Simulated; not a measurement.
This script for a dry run that shows the plan of ReRu₃, space group P6_3/mmc with the DFT code, driven from Python holds a mistake.

Script `plan.py`:
```python
import dft as az

reru3 = (
    az.Lattice.of((3.8148, 0.0, 0.0), (-1.9074, 3.3037, 0.0), (0.0, 0.0, 3.0118))
    .atom("Re", (2 / 3, 1 / 3, 0.25))
    .atom("Re", (1 / 3, 2 / 3, 0.75))
    .atom("Ru", (0.3351, 0.1676, 0.75))
    .atom("Ru", (0.8324, 0.1676, 0.75))
    .atom("Ru", (0.8324, 0.6649, 0.75))
    .atom("Ru", (0.6649, 0.8324, 0.25))
    .atom("Ru", (0.1676, 0.8324, 0.25))
    .atom("Ru", (0.1676, 0.3351, 0.25))
)

setup = (
    reru3.calculation()
    .functional("pbe")
    .basis(510)
    .kpoints(8)
    .occupations(az.OccupationsMethod.FERMI_DIRAC, width=0.1)
    .scf(max_iterations=85)
)
session = setup.session()
print("features:", ", ".join(session.active_features))
print("SCF threshold (eV):", session.dr2_threshold)
planned = session.plan(dry_run=True)
told = planned.describe()
for name in ("ecut_ev", "ecutrho_ev", "n_bands", "nominal_top_band", "n_pw_range", "fft_dense", "fft_smooth", "n_sym_ops", "cell_volume_ang3"):
    print(f"{name:18s} {told[name]}")
for notice in planned.prep()["deck_notices"]:
    print("resolved:", notice["kind"])
```

Running `python plan.py` prints:
```text
features: AnyPaw, Paw, PbeFamilyXc, FractionalOccupations
SCF threshold (eV): 1e-07
ecut_ev            510.0
ecutrho_ev         2040.0
n_bands            76
nominal_top_band   63
n_pw_range         [965, 1017]
fft_dense          [30, 30, 24]
fft_smooth         [30, 30, 24]
n_sym_ops          8
cell_volume_ang3   37.957579146413146
resolved: structure_snapped_to_symmetry_deviation_below_warning_threshold
resolved: cutoff_auto_derived
resolved: n_bands_auto_derived
resolved: mixing_algorithm_auto_resolved
resolved: check_enabled
```

The script ran to its end, but the result can't be trusted. Why?

The fault: the cell is far too small. The correction:

```diff
--- before
+++ after
@@ -3,3 +3,3 @@
 reru3 = (
-    az.Lattice.of((3.8148, 0.0, 0.0), (-1.9074, 3.3037, 0.0), (0.0, 0.0, 3.0118))
+    az.Lattice.of((5.4497, 0.0, 0.0), (-2.7249, 4.7196, 0.0), (0.0, 0.0, 4.3026))
     .atom("Re", (2 / 3, 1 / 3, 0.25))
@@ -18,3 +18,3 @@
     .basis(510)
-    .kpoints(8)
+    .kpoints(6)
     .occupations(az.OccupationsMethod.FERMI_DIRAC, width=0.1)
```

With that change:

```console
$ python plan.py
DeckWarning: 4 symmetry operations that the atoms keep within the bar at which the run's group was sought (crystal.symmetry.tolerance 1.0e-5, or twice it) were not taken beside the 4 unitary ones that the detection took (of a slab, those that keep its plane). [...]
features: AnyPaw, Paw, PbeFamilyXc, FractionalOccupations
SCF threshold (eV): 1e-07
ecut_ev            510.0
ecutrho_ev         2040.0
n_bands            76
nominal_top_band   63
n_pw_range         [2877, 2922]
fft_dense          [45, 45, 32]
fft_smooth         [45, 45, 32]
n_sym_ops          4
cell_volume_ang3   110.66461076671199
resolved: near_symmetry_operations_not_taken
resolved: cutoff_auto_derived
resolved: n_bands_auto_derived
resolved: mixing_algorithm_auto_resolved
resolved: check_enabled
```
(Warnings from the package without file and line, shortened.)

The structure comes from a database and needn't be a stable phase.

Run times: of two timed runs behind this (inputs of 8 atoms), the shorter took 0.5 s of wall time and the longer 0.7 s, on one thread of Intel Xeon 6975P-C (Granite Rapids). The hosts were shared with other jobs. The program was a development build.
